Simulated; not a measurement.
# The series with 47 electrons, Pb³⁵⁺ to Md⁵⁴⁺

Aim: how levels and radii change as the nucleus grows at a fixed number of electrons, each ion in its NIST ground configuration.

Program: a radial shooting solver on a logarithmic mesh, Libxc functionals. Level of theory: scalar-relativistic Kohn-Sham, LDA (Slater exchange, Perdew-Wang correlation), spin-unpolarised, spherical densities, finite nucleus. These are calculated values, not measurements, unless marked.

### Step 1. The system

| Quantity | Value |
| --- | --- |
| electrons | 47 |
| ions | Pb³⁵⁺, Bi³⁶⁺, Po³⁷⁺, At³⁸⁺, Rn³⁹⁺, Fr⁴⁰⁺, Ra⁴¹⁺, Ac⁴²⁺, Th⁴³⁺, Pa⁴⁴⁺, U⁴⁵⁺, Np⁴⁶⁺, Pu⁴⁷⁺, Am⁴⁸⁺, Cm⁴⁹⁺, Bk⁵⁰⁺, Cf⁵¹⁺, Es⁵²⁺, Fm⁵³⁺, Md⁵⁴⁺ |
| configuration | NIST ground configuration of each |

In the logs a row gives level, spin channel, occupation and eigenvalue; Etot, Ekin, Encl (electron-nucleus), Eh (Hartree) and Exc are energies, all in hartree; err is the last residual, it the number of iterations.

### Step 2. Pb³⁵⁺, [Kr] 4d10 4f1

Settings of this run:

```text
Z 82
configuration [Kr] 4d10 4f1 5s0 5p0
relativity scalar-relativistic
functional lda,pw
spin unpolarised
nucleus finite rms 5.5012 fm
c 137.035999084
```

Standard output:

```text
1s      1   2.0000       -3284.67827504
2s      1   2.0000        -629.34232843
2p      1   6.0000        -547.45185940
3s      1   2.0000        -189.49122669
3p      1   6.0000        -165.95019387
3d      1  10.0000        -142.03138789
4s      1   2.0000         -77.41362224
4p      1   6.0000         -69.08692122
4d      1  10.0000         -59.82305377
4f      1   1.0000         -50.40078530
5s      1   0.0000         -41.25283029
5p      1   0.0000         -37.73978651
Etot -20195.087799832934
Ekin 22890.090499473285
Encl -47940.80665756664
Eh 5174.030244828948
Exc -318.4018865685282
err 8.082150402257545e-10
it 14
```

The top filled level is 4f, -1371.5 eV.

From the orbitals of this run (lengths in bohr):

```tsv
level	occupation	energy (eV)	<r>	outermost maximum (interpolated)	90 % within	nodes
3p	6	-4515.7	0.1755	0.161	0.262	1
3d	10	-3864.9	0.1589	0.131	0.246	0
4s	2	-2106.5	0.3630	0.351	0.515	3
4p	6	-1880.0	0.3794	0.366	0.543	2
4d	10	-1627.9	0.3827	0.364	0.559	1
4f	1	-1371.5	0.3606	0.307	0.541	0
5s	0	-1122.5	0.6519	0.659	0.905	4
5p	0	-1027.0	0.6852	0.695	0.955	3
```

Radial density 4πr²ρ:

```tsv
r (bohr)	4πr²ρ (e/bohr)
0.000612	5.969
0.000898	10.56
0.00133	18.46
0.00195	30.83
0.00289	49.48
0.00424	73.17
0.00628	98.13
0.00921	113.4
0.0136	111.0
0.0200	101.7
0.0296	117.5
0.0435	152.2
0.0644	143.0
0.0945	124.5
0.140	142.6
0.205	82.93
0.304	67.58
0.446	50.82
0.660	6.311
0.969	0.08222
```

### Step 3. Bi³⁶⁺, [Kr] 4d10 4f1

Settings of this run:

```text
Z 83
configuration [Kr] 4d10 4f1 5s0 5p0
relativity scalar-relativistic
functional lda,pw
spin unpolarised
nucleus finite rms 5.5211 fm
c 137.035999084
```

Standard output:

```text
1s      1   2.0000       -3380.30401709
2s      1   2.0000        -650.95858426
2p      1   6.0000        -564.91796505
3s      1   2.0000        -197.09220915
3p      1   6.0000        -172.44343034
3d      1  10.0000        -147.79948212
4s      1   2.0000         -81.00279762
4p      1   6.0000         -72.28035443
4d      1  10.0000         -62.71795024
4f      1   1.0000         -53.06064814
5s      1   0.0000         -43.31548190
5p      1   0.0000         -39.62435660
Etot -20791.23135152327
Ekin 23654.185078158658
Encl -49384.538764805766
Eh 5262.881212190056
Exc -323.7588770662202
err 7.563903015267398e-10
it 14
```

4f is the highest filled level (-1443.9 eV).

### Step 4. Po³⁷⁺, [Kr] 4d10 4f1

Settings of this run:

```text
Z 84
configuration [Kr] 4d10 4f1 5s0 5p0
relativity scalar-relativistic
functional lda,pw
spin unpolarised
nucleus finite rms 5.5628 fm
c 137.035999084
```

Standard output:

```text
1s      1   2.0000       -3477.81289247
2s      1   2.0000        -673.09099439
2p      1   6.0000        -582.69798676
3s      1   2.0000        -204.88095115
3p      1   6.0000        -179.07199831
3d      1  10.0000        -153.68291999
4s      1   2.0000         -84.68286511
4p      1   6.0000         -75.54648658
4d      1  10.0000         -65.67830543
4f      1   1.0000         -55.78390423
5s      1   0.0000         -45.43134860
5p      1   0.0000         -41.55418061
Etot -21398.043759558605
Ekin 24438.02553504021
Encl -50858.97375091794
Eh 5352.053075431983
Exc -329.14861911285993
err 7.098602799990302e-10
it 14
```

Highest occupied level: 4f at -1518.0 eV.

### Step 5. At³⁸⁺, [Kr] 4d10 4f1

Settings of this run:

```text
Z 85
configuration [Kr] 4d10 4f1 5s0 5p0
relativity scalar-relativistic
functional lda,pw
spin unpolarised
nucleus finite rms 5.5391 fm
c 137.035999084
```

Standard output:

```text
1s      1   2.0000       -3577.31583580
2s      1   2.0000        -695.76282675
2p      1   6.0000        -600.79333094
3s      1   2.0000        -212.86346671
3p      1   6.0000        -185.83649026
3d      1  10.0000        -159.68170054
4s      1   2.0000         -88.45585293
4p      1   6.0000         -78.88558687
4d      1  10.0000         -68.70415295
4f      1   1.0000         -58.57048720
5s      1   0.0000         -47.60129741
5p      1   0.0000         -43.52939441
Etot -22015.843233217725
Ekin 25243.236355019486
Encl -52366.07219672703
Eh 5441.56666110273
Exc -334.57405261291194
err 7.463919411586474e-10
it 14
```

Highest occupied level: 4f at -1593.8 eV.

### Step 6. Rn³⁹⁺, [Kr] 4d10 4f1

Settings of this run:

```text
Z 86
configuration [Kr] 4d10 4f1 5s0 5p0
relativity scalar-relativistic
functional lda,pw
spin unpolarised
nucleus finite rms 5.6915 fm
c 137.035999084
```

Standard output:

```text
1s      1   2.0000       -3678.62891077
2s      1   2.0000        -718.95135499
2p      1   6.0000        -619.20705522
3s      1   2.0000        -221.03505892
3p      1   6.0000        -192.73799139
3d      1  10.0000        -165.79623248
4s      1   2.0000         -92.32057317
4p      1   6.0000         -82.29807676
4d      1  10.0000         -71.79564487
4f      1   1.0000         -61.42042205
5s      1   0.0000         -49.82495301
5p      1   0.0000         -45.55019093
Etot -22644.219521869498
Ekin 26067.440315717326
Encl -53903.03122831283
Eh 5531.402406264636
Exc -340.0310155386303
err 7.028849666207777e-10
it 14
```

4f is the highest filled level (-1671.3 eV).

### Step 7. Fr⁴⁰⁺, [Kr] 4d10 4f1

Settings of this run:

```text
Z 87
configuration [Kr] 4d10 4f1 5s0 5p0
relativity scalar-relativistic
functional lda,pw
spin unpolarised
nucleus finite rms 5.6951 fm
c 137.035999084
```

Standard output:

```text
1s      1   2.0000       -3782.09734470
2s      1   2.0000        -742.71749180
2p      1   6.0000        -637.93938254
3s      1   2.0000        -229.41060374
3p      1   6.0000        -199.77676443
3d      1  10.0000        -172.02621226
4s      1   2.0000         -96.28175268
4p      1   6.0000         -85.78413417
4d      1  10.0000         -74.95273520
4f      1   1.0000         -64.33358613
5s      1   0.0000         -52.10423950
5p      1   0.0000         -47.61667761
Etot -23284.074246162647
Ekin 26915.507287558103
Encl -55475.6663694021
Eh 5621.612942999173
Exc -345.52810731782495
err 6.942799646894562e-10
it 14
```

Highest occupied level: 4f at -1750.6 eV.

### Step 8. Ra⁴¹⁺, [Kr] 4d10 4f1

Settings of this run:

```text
Z 88
configuration [Kr] 4d10 4f1 5s0 5p0
relativity scalar-relativistic
functional lda,pw
spin unpolarised
nucleus finite rms 5.7211 fm
c 137.035999084
```

Standard output:

```text
1s      1   2.0000       -3887.60214233
2s      1   2.0000        -767.04932721
2p      1   6.0000        -656.99310739
3s      1   2.0000        -237.98798192
3p      1   6.0000        -206.95383501
3d      1  10.0000        -178.37197576
4s      1   2.0000        -100.33899974
4p      1   6.0000         -89.34417070
4d      1  10.0000         -78.17556124
4f      1   1.0000         -67.30999667
5s      1   0.0000         -54.43909765
5p      1   0.0000         -49.72904824
Etot -23935.160751484542
Ekin 27785.97252508365
Encl -57082.257975843015
Eh 5712.187448356334
Exc -351.0627490815111
err 6.556546479462663e-10
it 14
```

4f is the highest filled level (-1831.6 eV).

### Step 9. Ac⁴²⁺, [Kr] 4d10 4f1

Settings of this run:

```text
Z 89
configuration [Kr] 4d10 4f1 5s0 5p0
relativity scalar-relativistic
functional lda,pw
spin unpolarised
nucleus finite rms 5.6697 fm
c 137.035999084
```

Standard output:

```text
1s      1   2.0000       -3995.31168175
2s      1   2.0000        -791.98123468
2p      1   6.0000        -676.36951314
3s      1   2.0000        -246.77597047
3p      1   6.0000        -214.26979237
3d      1  10.0000        -184.83347593
4s      1   2.0000        -104.49524222
4p      1   6.0000         -92.97846954
4d      1  10.0000         -81.46415399
4f      1   1.0000         -70.34959164
5s      1   0.0000         -56.83076905
5p      1   0.0000         -51.88745207
Etot -24597.94749952693
Ekin 28681.395531053444
Encl -58725.85793666906
Eh 5803.154208760389
Exc -356.6393026717026
err 6.202119338241688e-10
it 14
```

The top filled level is 4f, -1914.3 eV.

### Step 10. Th⁴³⁺, [Kr] 4d10 4f1

Settings of this run:

```text
Z 90
configuration [Kr] 4d10 4f1 5s0 5p0
relativity scalar-relativistic
functional lda,pw
spin unpolarised
nucleus finite rms 5.7848 fm
c 137.035999084
```

Standard output:

```text
1s      1   2.0000       -4104.94961232
2s      1   2.0000        -817.47525916
2p      1   6.0000        -696.07232522
3s      1   2.0000        -255.76626940
3p      1   6.0000        -221.72595760
3d      1  10.0000        -191.41127560
4s      1   2.0000        -108.74818114
4p      1   6.0000         -96.68754148
4d      1  10.0000         -84.81872252
4f      1   1.0000         -73.45244576
5s      1   0.0000         -59.27843764
5p      1   0.0000         -54.09212387
Etot -25271.795787882696
Ekin 29597.959892067694
Encl -60401.98534527705
Eh 5894.481073773521
Exc -362.25140844686484
err 5.88482204185352e-10
it 14
```

Highest occupied level: 4f at -1998.7 eV.

### Step 11. Pa⁴⁴⁺, [Kr] 4d10 4f1

Settings of this run:

```text
Z 91
configuration [Kr] 4d10 4f1 5s0 5p0
relativity scalar-relativistic
functional lda,pw
spin unpolarised
nucleus finite rms 5.6995 fm
c 137.035999084
```

Standard output:

```text
1s      1   2.0000       -4217.07813477
2s      1   2.0000        -843.63171926
2p      1   6.0000        -716.10080730
3s      1   2.0000        -264.98336339
3p      1   6.0000        -229.32233623
3d      1  10.0000        -198.10480951
4s      1   2.0000        -113.10560476
4p      1   6.0000        -100.47149748
4d      1  10.0000         -88.23915259
4f      1   1.0000         -76.61838798
5s      1   0.0000         -61.78527795
5p      1   0.0000         -56.34315312
Etot -25958.161517395416
Ekin 30544.023142479953
Encl -62120.521357878286
Eh 5986.249673772412
Exc -367.9129757694926
err 5.590217323704718e-10
it 14
```

The top filled level is 4f, -2084.9 eV.

### Step 12. U⁴⁵⁺, [Kr] 4d10 4f1

Settings of this run:

```text
Z 92
configuration [Kr] 4d10 4f1 5s0 5p0
relativity scalar-relativistic
functional lda,pw
spin unpolarised
nucleus finite rms 5.8571 fm
c 137.035999084
```

Standard output:

```text
1s      1   2.0000       -4331.06600751
2s      1   2.0000        -870.35334497
2p      1   6.0000        -736.46067565
3s      1   2.0000        -274.40483708
3p      1   6.0000        -237.06086079
3d      1  10.0000        -204.91513337
4s      1   2.0000        -117.56084649
4p      1   6.0000        -104.33104495
4d      1  10.0000         -91.72580221
4f      1   1.0000         -79.84760881
5s      1   0.0000         -64.34873676
5p      1   0.0000         -58.64085164
Etot -26655.518724137884
Ekin 31510.453682913394
Encl -63870.74313046029
Eh 6078.379791941521
Exc -373.609068532513
err 5.311122229011282e-10
it 14
```

Highest occupied level: 4f at -2172.8 eV.

### Step 13. Np⁴⁶⁺, [Kr] 4d10 4f1

Settings of this run:

```text
Z 93
configuration [Kr] 4d10 4f1 5s0 5p0
relativity scalar-relativistic
functional lda,pw
spin unpolarised
nucleus finite rms 5.7436 fm
c 137.035999084
```

Standard output:

```text
1s      1   2.0000       -4447.82825243
2s      1   2.0000        -897.80245669
2p      1   6.0000        -757.14941775
3s      1   2.0000        -284.07013400
3p      1   6.0000        -244.94101916
3d      1  10.0000        -211.84122173
4s      1   2.0000        -122.12639950
4p      1   6.0000        -108.26613987
4d      1  10.0000         -95.27842546
4f      1   1.0000         -83.13983708
5s      1   0.0000         -66.97388762
5p      1   0.0000         -60.98525407
Etot -27366.216324591554
Ekin 32511.146298174415
Encl -65669.00108244727
Eh 6171.000686802739
Exc -379.3622271214366
err 5.072271948139924e-10
it 14
```

4f is the highest filled level (-2262.4 eV).

### Step 14. Pu⁴⁷⁺, [Kr] 4d10 4f1

Settings of this run:

```text
Z 94
configuration [Kr] 4d10 4f1 5s0 5p0
relativity scalar-relativistic
functional lda,pw
spin unpolarised
nucleus finite rms 5.8948 fm
c 137.035999084
```

Standard output:

```text
1s      1   2.0000       -4566.44293743
2s      1   2.0000        -925.83094028
2p      1   6.0000        -778.17438432
3s      1   2.0000        -293.94459069
3p      1   6.0000        -252.96525410
3d      1  10.0000        -218.88453357
4s      1   2.0000        -126.79174728
4p      1   6.0000        -112.27765715
4d      1  10.0000         -98.89750513
4f      1   1.0000         -86.49536059
5s      1   0.0000         -69.65662397
5p      1   0.0000         -63.37673930
Etot -28087.99549096306
Ekin 33532.326730496476
Encl -67499.16472432423
Eh 6263.9929326103265
Exc -385.1504297456295
err 4.835338200679584e-10
it 14
```

4f is the highest filled level (-2353.7 eV).

### Step 15. Am⁴⁸⁺, [Kr] 4d10 4f1

Settings of this run:

```text
Z 95
configuration [Kr] 4d10 4f1 5s0 5p0
relativity scalar-relativistic
functional lda,pw
spin unpolarised
nucleus finite rms 5.9048 fm
c 137.035999084
```

Standard output:

```text
1s      1   2.0000       -4687.74562993
2s      1   2.0000        -954.59068838
2p      1   6.0000        -799.53360232
3s      1   2.0000        -304.06535145
3p      1   6.0000        -261.13322672
3d      1  10.0000        -226.04416673
4s      1   2.0000        -131.56874161
4p      1   6.0000        -116.36561130
4d      1  10.0000        -102.58283360
4f      1   1.0000         -89.91393777
5s      1   0.0000         -72.40178959
5p      1   0.0000         -65.81536643
Etot -28823.015519808014
Ekin 34586.99696321131
Encl -69376.4930212562
Eh 6357.474935259848
Exc -390.994397022971
err 4.6266625738960664e-10
it 14
```

4f is the highest filled level (-2446.7 eV).

### Step 16. Cm⁴⁹⁺, [Kr] 4d10 4f1

Settings of this run:

```text
Z 96
configuration [Kr] 4d10 4f1 5s0 5p0
relativity scalar-relativistic
functional lda,pw
spin unpolarised
nucleus finite rms 5.8153 fm
c 137.035999084
```

Standard output:

```text
1s      1   2.0000       -4811.77837482
2s      1   2.0000        -984.09992422
2p      1   6.0000        -821.22938893
3s      1   2.0000        -314.43767135
3p      1   6.0000        -269.44588827
3d      1  10.0000        -233.32029636
4s      1   2.0000        -136.45933923
4p      1   6.0000        -120.53042005
4d      1  10.0000        -106.33452047
4f      1   1.0000         -93.39557050
5s      1   0.0000         -75.21028239
5p      1   0.0000         -68.30134655
Etot -29571.446875775582
Ekin 35676.24329274779
Encl -71302.25226579183
Eh 6451.457734195074
Exc -396.89563692662
err 4.4254289337457606e-10
it 14
```

The top filled level is 4f, -2541.4 eV.

### Step 17. Bk⁵⁰⁺, [Kr] 4d10 4f1

Changes since step 16:

```diff
@@ -1,2 +1,2 @@
-Z 96
+Z 97
 configuration [Kr] 4d10 4f1 5s0 5p0
```

Standard output:

```text
1s      1   2.0000       -4938.15625074
2s      1   2.0000       -1014.30101294
2p      1   6.0000        -843.26637052
3s      1   2.0000        -325.04846622
3p      1   6.0000        -277.90489629
3d      1  10.0000        -240.71367588
4s      1   2.0000        -141.45971084
4p      1   6.0000        -124.77272701
4d      1  10.0000        -110.15284989
4f      1   1.0000         -96.94039537
5s      1   0.0000         -78.08065860
5p      1   0.0000         -70.83497827
Etot -30332.379079770933
Ekin 36794.23552593046
Encl -73269.66415668649
Eh 6545.894720095439
Exc -402.84516911034564
err 4.1973182267114745e-10
it 14
```

4f is the highest filled level (-2637.9 eV).

### Step 18. Cf⁵¹⁺, [Kr] 4d10 4f1

Settings of this run:

```text
Z 98
configuration [Kr] 4d10 4f1 5s0 5p0
relativity scalar-relativistic
functional lda,pw
spin unpolarised
nucleus finite rms 5.8435 fm
c 137.035999084
```

Standard output:

```text
1s      1   2.0000       -5067.06790224
2s      1   2.0000       -1045.23688939
2p      1   6.0000        -865.64618205
3s      1   2.0000        -335.90888350
3p      1   6.0000        -286.51101720
3d      1  10.0000        -248.22429535
4s      1   2.0000        -146.57363689
4p      1   6.0000        -129.09290044
4d      1  10.0000        -114.03788217
4f      1   1.0000        -100.54837681
5s      1   0.0000         -81.01454130
5p      1   0.0000         -73.41645808
Etot -31106.351501251815
Ekin 37944.18046609929
Encl -75282.5007502315
Eh 6640.816850292205
Exc -408.848067411813
err 4.029879502898051e-10
it 14
```

The top filled level is 4f, -2736.1 eV.

### Step 19. Es⁵²⁺, [Kr] 4d10 4f1

Settings of this run:

```text
Z 99
configuration [Kr] 4d10 4f1 5s0 5p0
relativity scalar-relativistic
functional lda,pw
spin unpolarised
nucleus finite rms 5.8505 fm
c 137.035999084
```

Standard output:

```text
1s      1   2.0000       -5198.72353297
2s      1   2.0000       -1076.95597928
2p      1   6.0000        -888.37040480
3s      1   2.0000        -347.03148624
3p      1   6.0000        -295.26500779
3d      1  10.0000        -255.85212415
4s      1   2.0000        -151.80537601
4p      1   6.0000        -133.49130812
4d      1  10.0000        -117.98967256
4f      1   1.0000        -104.21947520
5s      1   0.0000         -84.01375782
5p      1   0.0000         -76.04598355
Etot -31893.96350740142
Ekin 39129.80841168635
Encl -77345.11993626539
Eh 6736.2580424210255
Exc -414.9100252434029
err 3.867842580905799e-10
it 14
```

4f is the highest filled level (-2836.0 eV).

### Step 20. Fm⁵³⁺, [Kr] 4d10 4f1

Settings of this run:

```text
Z 100
configuration [Kr] 4d10 4f1 5s0 5p0
relativity scalar-relativistic
functional lda,pw
spin unpolarised
nucleus finite rms 5.8852 fm
c 137.035999084
```

Standard output:

```text
1s      1   2.0000       -5333.03894673
2s      1   2.0000       -1109.45403236
2p      1   6.0000        -911.44223059
3s      1   2.0000        -358.41608265
3p      1   6.0000        -304.16812101
3d      1  10.0000        -263.59753206
4s      1   2.0000        -157.15515511
4p      1   6.0000        -137.96847782
4d      1  10.0000        -122.00839799
4f      1   1.0000        -107.95374464
5s      1   0.0000         -87.07850116
5p      1   0.0000         -78.72381481
Etot -32695.068310891624
Ekin 40350.008584226154
Encl -79456.25987034796
Eh 6832.212453234035
Exc -421.0294780038523
err 3.728732198362583e-10
it 14
```

The top filled level is 4f, -2937.6 eV.

### Step 21. Md⁵⁴⁺, [Kr] 4d10 4f1

Settings of this run:

```text
Z 101
configuration [Kr] 4d10 4f1 5s0 5p0
relativity scalar-relativistic
functional lda,pw
spin unpolarised
nucleus finite rms 5.8921 fm
c 137.035999084
```

Standard output:

```text
1s      1   2.0000       -5470.28416248
2s      1   2.0000       -1142.79236904
2p      1   6.0000        -934.86304270
3s      1   2.0000        -370.07846403
3p      1   6.0000        -313.22106961
3d      1  10.0000        -271.46042384
4s      1   2.0000        -162.62828903
4p      1   6.0000        -142.52476960
4d      1  10.0000        -126.09409762
4f      1   1.0000        -111.75113276
5s      1   0.0000         -90.21103847
5p      1   0.0000         -81.45014941
Etot -33510.42463070098
Ekin 41609.68132478141
Encl -81621.61444326896
Eh 6928.722219483958
Exc -427.213731697386
err 1.2138885948788347e-09
it 15
```

4f is the highest filled level (-3040.9 eV).

### Step 22. Summary of results

```tsv
ion	E (hartree)	ε(4p) (eV)	ε(4d) (eV)	ε(4f) (eV)	ε(5s, empty) (eV)	ε(5p, empty) (eV)	<r>(4f) (bohr)
Pb³⁵⁺	-20195.0878	-1880.0	-1627.9	-1371.5	-1122.5	-1027.0	0.3606
Bi³⁶⁺	-20791.2314	-1966.8	-1706.6	-1443.9	-1178.7	-1078.2	0.3530
Po³⁷⁺	-21398.0438	-2055.7	-1787.2	-1518.0	-1236.2	-1130.7	0.3457
At³⁸⁺	-22015.8432	-2146.6	-1869.5	-1593.8	-1295.3	-1184.5	0.3387
Rn³⁹⁺	-22644.2195	-2239.4	-1953.7	-1671.3	-1355.8	-1239.5	0.3320
Fr⁴⁰⁺	-23284.0742	-2334.3	-2039.6	-1750.6	-1417.8	-1295.7	0.3255
Ra⁴¹⁺	-23935.1608	-2431.2	-2127.3	-1831.6	-1481.4	-1353.2	0.3194
Ac⁴²⁺	-24597.9475	-2530.1	-2216.8	-1914.3	-1546.4	-1411.9	0.3134
Th⁴³⁺	-25271.7958	-2631.0	-2308.0	-1998.7	-1613.0	-1471.9	0.3077
Pa⁴⁴⁺	-25958.1615	-2734.0	-2401.1	-2084.9	-1681.3	-1533.2	0.3023
U⁴⁵⁺	-26655.5187	-2839.0	-2496.0	-2172.8	-1751.0	-1595.7	0.2970
Np⁴⁶⁺	-27366.2163	-2946.1	-2592.7	-2262.4	-1822.5	-1659.5	0.2919
Pu⁴⁷⁺	-28087.9955	-3055.2	-2691.1	-2353.7	-1895.5	-1724.6	0.2869
Am⁴⁸⁺	-28823.0155	-3166.5	-2791.4	-2446.7	-1970.2	-1790.9	0.2822
Cm⁴⁹⁺	-29571.4469	-3279.8	-2893.5	-2541.4	-2046.6	-1858.6	0.2776
Bk⁵⁰⁺	-30332.3791	-3395.2	-2997.4	-2637.9	-2124.7	-1927.5	0.2731
Cf⁵¹⁺	-31106.3515	-3512.8	-3103.1	-2736.1	-2204.5	-1997.8	0.2688
Es⁵²⁺	-31893.9635	-3632.5	-3210.7	-2836.0	-2286.1	-2069.3	0.2647
Fm⁵³⁺	-32695.0683	-3754.3	-3320.0	-2937.6	-2369.5	-2142.2	0.2607
Md⁵⁴⁺	-33510.4246	-3878.3	-3431.2	-3040.9	-2454.8	-2216.4	0.2567
```

From Pb³⁵⁺ to Md⁵⁴⁺ the 4f level deepens by a factor 2.22 and shrinks by a factor 1.40. The order of these tabulated levels, which need not hold every outer shell, does not change along the series.

Time and hardware: 20 timed runs behind this took 0.1 to 0.12 s of wall time each (median 0.11 s), on one thread (processor not recorded).
